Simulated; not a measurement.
# C₃H₉FHf: single points with varied inputs, part 2 of 2

Gaussian basis; the settings change from run to run.

## 7. rPW86-PBE/def2-SVPD

Set apart from the defaults: a point charge of 0.50 e beside it, D3(BJ) with three-body dispersion, high accuracy, the search for lower states set to full.

in.yaml reads:

```yaml
crystal:
  periodic: [false, false, false]
  atoms:
    - {symbol: C, position_ang: [-1.665917, 1.230230, -0.179023]}
    - {symbol: Hf, position_ang: [0.375193, 0.388455, -0.343760]}
    - {symbol: C, position_ang: [1.186597, 0.118616, 1.698598]}
    - {symbol: C, position_ang: [0.214618, -1.613435, -1.276627]}
    - {symbol: F, position_ang: [1.501857, 1.525933, -1.377735]}
    - {symbol: H, position_ang: [-1.811041, 1.726990, 0.788970]}
    - {symbol: H, position_ang: [-1.896889, 1.964079, -0.959079]}
    - {symbol: H, position_ang: [-2.417605, 0.432783, -0.247920]}
    - {symbol: H, position_ang: [1.813170, 0.953901, 2.030713]}
    - {symbol: H, position_ang: [0.374454, 0.008445, 2.429034]}
    - {symbol: H, position_ang: [1.798809, -0.790696, 1.757773]}
    - {symbol: H, position_ang: [-0.062014, -2.365215, -0.525655]}
    - {symbol: H, position_ang: [1.149083, -1.946982, -1.741956]}
    - {symbol: H, position_ang: [-0.560315, -1.633112, -2.053344]}
basis:
  gaussian: {orbitals: def2-SVPD, point_charges: [{charge: 0.50, position_ang: [5.482, 0.336, -0.409]}]}
hamiltonian: {xc: {name: rPW86-PBE}, dispersion: d3bjatm}
accuracy: high
scf: {lower_state_search: full}
output: {forces: true}
```

On the command line:

```bash
> dft run in.yaml --threads 4 --pin off --events-out ev --progress --plain --max-ram 11315MiB
```

The program printed, shortened:

```text
Functional definition: rPW86-PBE
  name "rPW86-PBE"
  cite "Murray, Lee & Langreth, J. Chem. Theory Comput. 5, 2754 (2009) doi:10.1021/ct900365q"
  cite "Perdew, Burke & Ernzerhof, Phys. Rev. Lett. 77, 3865 (1996) doi:10.1103/PhysRevLett.77.3865"
  parent pbe
[...]
3924 factors; integrals over basis functions are off by at most 3.4e-9 eV
[...]
mean field -7294.92501048 eV, -268.0835494572 hartree, gradient 3.0e-8 eV, S^2 0.000000; 3 other end points of the search recorded, 0 dependent functions left out
[...]
reference -7294.92503192 eV, -268.0835502453 hartree; 24, 24 occupied and 166, 166 virtual orbitals, 3924 factors
Total energy: -7295.17990433 eV, -268.0929166336 hartree
Atom 0 at    -1.665917     1.230230    -0.179023 Å, force     0.257052    -0.107545    -0.019436 eV/Å
Atom 1 at     0.375193     0.388455    -0.343760 Å, force    -0.873160    -0.446302     0.406750 eV/Å
[...]
Atom 4 at     1.501857     1.525933    -1.377735 Å, force     0.827509     0.645848    -0.597491 eV/Å
Atom 5 at    -1.811041     1.726990     0.788970 Å, force    -0.042087     0.182676     0.371120 eV/Å
Atom 6 at    -1.896889     1.964079    -0.959079 Å, force    -0.077014     0.276055    -0.302329 eV/Å
Atom 7 at    -2.417605     0.432783    -0.247920 Å, force    -0.269506    -0.312660    -0.028221 eV/Å
Atom 8 at     1.813170     0.953901     2.030713 Å, force     0.221432     0.343258     0.166736 eV/Å
Atom 9 at     0.374454     0.008445     2.429034 Å, force    -0.288808    -0.037974     0.255746 eV/Å
Atom 10 at     1.798809    -0.790696     1.757773 Å, force     0.213078    -0.382332     0.052128 eV/Å
Atom 11 at    -0.062014    -2.365215    -0.525655 Å, force    -0.103113    -0.276062     0.285742 eV/Å
Atom 12 at     1.149083    -1.946982    -1.741956 Å, force     0.352784    -0.155925    -0.199538 eV/Å
Atom 13 at    -0.560315    -1.633112    -2.053344 Å, force    -0.281020     0.001090    -0.283770 eV/Å
Dipole moment:    -0.349312    -0.164307     0.152906 e Å
```

It took 23 s on 4 threads of AMD EPYC 9R45, shared host; peak memory 1.4 GiB.

Largest force 1.208 eV/Å, dipole 1.99 D.

## 8. rPW86-PBE/def2-mTZVPP

This run has rVV10 dispersion.

Changes to in.yaml since step 7:

```diff
@@ -18,6 +18,4 @@
 basis:
-  gaussian: {orbitals: def2-SVPD, point_charges: [{charge: 0.50, position_ang: [5.482, 0.336, -0.409]}]}
-hamiltonian: {xc: {name: rPW86-PBE}, dispersion: d3bjatm}
-accuracy: high
-scf: {lower_state_search: full}
+  gaussian: {orbitals: def2-mTZVPP}
+hamiltonian: {xc: {name: rPW86-PBE}, dispersion: rvv10}
 output: {forces: true}
```

The command is unchanged.

The program printed, shortened:

```text
Functional definition: rPW86-PBE+rVV10
  name "rPW86-PBE+rVV10"
  cite "Murray, Lee & Langreth, J. Chem. Theory Comput. 5, 2754 (2009) doi:10.1021/ct900365q"
  cite "Perdew, Burke & Ernzerhof, Phys. Rev. Lett. 77, 3865 (1996) doi:10.1103/PhysRevLett.77.3865"
  cite "Vydrov & Van Voorhis, J. Chem. Phys. 133, 244103 (2010) doi:10.1063/1.3521275"
  cite "Sabatini, Gorni & de Gironcoli, Phys. Rev. B 87, 041108(R) (2013) doi:10.1103/PhysRevB.87.041108"
  parent "pbe"
[...]
1554 factors; their error is unknown
[...]
mean field -7296.83122057 eV, -268.1536013860 hartree, gradient 3.9e-5 eV, S^2 0.000000; 0 other end points of the search recorded, 0 dependent functions left out
[...]
reference -7296.83134109 eV, -268.1536058152 hartree; 24, 24 occupied and 138, 138 virtual orbitals, 1554 factors
Total energy: -7296.83134109 eV, -268.1536058152 hartree
[...]
Atom 4 at     1.501857     1.525933    -1.377735 Å, force     0.443243     0.446110    -0.406554 eV/Å
Atom 5 at    -1.811041     1.726990     0.788970 Å, force    -0.036145     0.088984     0.165924 eV/Å
Atom 6 at    -1.896889     1.964079    -0.959079 Å, force    -0.051114     0.125921    -0.126417 eV/Å
Atom 7 at    -2.417605     0.432783    -0.247920 Å, force    -0.142403    -0.131943    -0.013968 eV/Å
Atom 8 at     1.813170     0.953901     2.030713 Å, force     0.107694     0.133909     0.067873 eV/Å
Atom 9 at     0.374454     0.008445     2.429034 Å, force    -0.133873    -0.016808     0.138577 eV/Å
Atom 10 at     1.798809    -0.790696     1.757773 Å, force     0.107356    -0.155962     0.022553 eV/Å
Atom 11 at    -0.062014    -2.365215    -0.525655 Å, force    -0.044802    -0.142194     0.122802 eV/Å
Atom 12 at     1.149083    -1.946982    -1.741956 Å, force     0.151068    -0.067347    -0.083832 eV/Å
Atom 13 at    -0.560315    -1.633112    -2.053344 Å, force    -0.131633    -0.014977    -0.134778 eV/Å
Dipole moment:    -0.142930    -0.142053     0.131395 e Å
```

It took 4 s on 4 threads of AMD EPYC 9R45, shared host.

Largest force 0.749 eV/Å, dipole 1.16 D.

## 9. wB97X-V/def2-mTZVPP

Options: unrestricted orbitals, coordinates scaled by 1.12, high accuracy.

in.yaml reads:

```yaml
crystal:
  periodic: [false, false, false]
  atoms:
    - {symbol: C, position_ang: [-1.865827, 1.377858, -0.200506]}
    - {symbol: Hf, position_ang: [0.420216, 0.435070, -0.385011]}
    - {symbol: C, position_ang: [1.328989, 0.132850, 1.902430]}
    - {symbol: C, position_ang: [0.240373, -1.807047, -1.429822]}
    - {symbol: F, position_ang: [1.682080, 1.709045, -1.543063]}
    - {symbol: H, position_ang: [-2.028366, 1.934228, 0.883646]}
    - {symbol: H, position_ang: [-2.124516, 2.199768, -1.074168]}
    - {symbol: H, position_ang: [-2.707717, 0.484716, -0.277670]}
    - {symbol: H, position_ang: [2.030750, 1.068369, 2.274399]}
    - {symbol: H, position_ang: [0.419388, 0.009458, 2.720518]}
    - {symbol: H, position_ang: [2.014666, -0.885580, 1.968706]}
    - {symbol: H, position_ang: [-0.069456, -2.649041, -0.588734]}
    - {symbol: H, position_ang: [1.286973, -2.180620, -1.950991]}
    - {symbol: H, position_ang: [-0.627553, -1.829085, -2.299745]}
basis:
  gaussian: {orbitals: def2-mTZVPP}
magnetization: {spin_polarized: true, initial_magnetization: 0}
hamiltonian: {xc: {name: wB97X-V}}
accuracy: high
output: {forces: true}
```

Same command.

The program printed, shortened:

```text
Functional definition: wB97X-V
  name "wB97X-V"
  cite "Mardirossian & Head-Gordon, Phys. Chem. Chem. Phys. 16, 9904 (2014) doi:10.1039/C3CP54374A"
  cite "Becke, J. Chem. Phys. 107, 8554 (1997) doi:10.1063/1.475007"
  cite "Vydrov & Van Voorhis, J. Chem. Phys. 133, 244103 (2010) doi:10.1063/1.3521275"
[...]
      + integral(e_c_pw_opposite_spin*poly(b97_u_opposite, cos0, cos1)) + vv10(b, c)
3657 factors; integrals over basis functions are off by at most 1.0e-7 eV
613 factors; integrals over basis functions are off by at most 9.2e-9 eV
[...]
mean field -7279.76047443 eV, -267.5262630364 hartree, gradient 3.2e-8 eV, S^2 0.000000; 0 other end points of the search recorded, 0 dependent functions left out
[...]
reference -7279.76047420 eV, -267.5262630280 hartree; 24, 24 occupied and 138, 138 virtual orbitals, 3657 factors
Total energy: -7279.76047420 eV, -267.5262630280 hartree
[...]
Atom 4 at     1.682080     1.709045    -1.543063 Å, force    -2.196160    -2.213615     2.016051 eV/Å
Atom 5 at    -2.028366     1.934228     0.883646 Å, force     0.381278    -1.401071    -2.741909 eV/Å
Atom 6 at    -2.124516     2.199768    -1.074168 Å, force     0.654162    -2.093041     2.224774 eV/Å
Atom 7 at    -2.707717     0.484716    -0.277670 Å, force     2.091952     2.275169     0.198992 eV/Å
Atom 8 at     2.030750     1.068369     2.274399 Å, force    -1.788166    -2.382552    -0.941684 eV/Å
Atom 9 at     0.419388     0.009458     2.720518 Å, force     2.317510     0.307246    -2.033795 eV/Å
Atom 10 at     2.014666    -0.885580     1.968706 Å, force    -1.729356     2.572067    -0.136191 eV/Å
Atom 11 at    -0.069456    -2.649041    -0.588734 Å, force     0.781162     2.089547    -2.146956 eV/Å
Atom 12 at     1.286973    -2.180620    -1.950991 Å, force    -2.664396     0.943746     1.326000 eV/Å
Atom 13 at    -0.627553    -1.829085    -2.299745 Å, force     2.195177     0.031327     2.198799 eV/Å
Dipole moment:    -0.199556    -0.195564     0.183685 e Å
```

It took 41 s on 4 threads of AMD EPYC 9R45, shared host; peak memory 1.9 GiB.

Largest force 3.713 eV/Å, dipole 1.61 D, ⟨S²⟩ 0.000.

## 10. All runs side by side

| level | charge | multiplicity | geometry | functions | energy (eV) | time |
| --- | --- | --- | --- | --- | --- | --- |
| PBE/def2-mTZVPP | 0 | 1 | relaxed | 162 | -7279.359 | 5.5 s |
| B2GP-PLYP/x2c-TZVPPall | 0 | 3 | relaxed | 347 | -416282.210 | 93 s |
| PBE0-DH/def2-TZVP | 0 | 1 | relaxed | 218 | -7278.359 | 10 s |
| B97/def2-mTZVPP | 0 | 1 | relaxed | 162 | -7284.214 | 2.4 s |
| B3LYP5/ANO-RCC-VTZP | 0 | 1 | shaken | 350 | -416333.025 | 22 s |
| rPW86-PBE/def2-SVPD | 0 | 1 | relaxed, point charge | 190 | -7295.180 | 23 s |
| rPW86-PBE/def2-mTZVPP | 0 | 1 | relaxed | 162 | -7296.831 | 4 s |
| wB97X-V/def2-mTZVPP | 0 | 1 | scaled | 162 | -7279.760 | 41 s |

## 11. Summary of results

This closing draws on all 2 parts.

| quantity | value |
| --- | --- |
| runs | 8 |
| quickest | B97/def2-mTZVPP, 2.4 s |
| slowest | B2GP-PLYP/x2c-TZVPPall, 93 s |
| spread of total energies, same state and geometry | 18.5 eV |
| dipole, same state and geometry | 1.16 to 1.23 D |

What this shows: B2GP-PLYP/x2c-TZVPPall took 39 times as long as B97/def2-mTZVPP. The jobs differ in tasks and options as well as level. The totals spread over 18 eV; they can't be compared across methods or bases. At the PBE0-D4/def2-TZVP geometry and in the same state, the sound runs without point charges leave forces up to 0.75 eV/Å (rPW86-PBE/def2-mTZVPP), against 3.7 eV/Å where the atoms were moved. At that geometry and state the dipole changes by 6 % between the lowest and highest value.
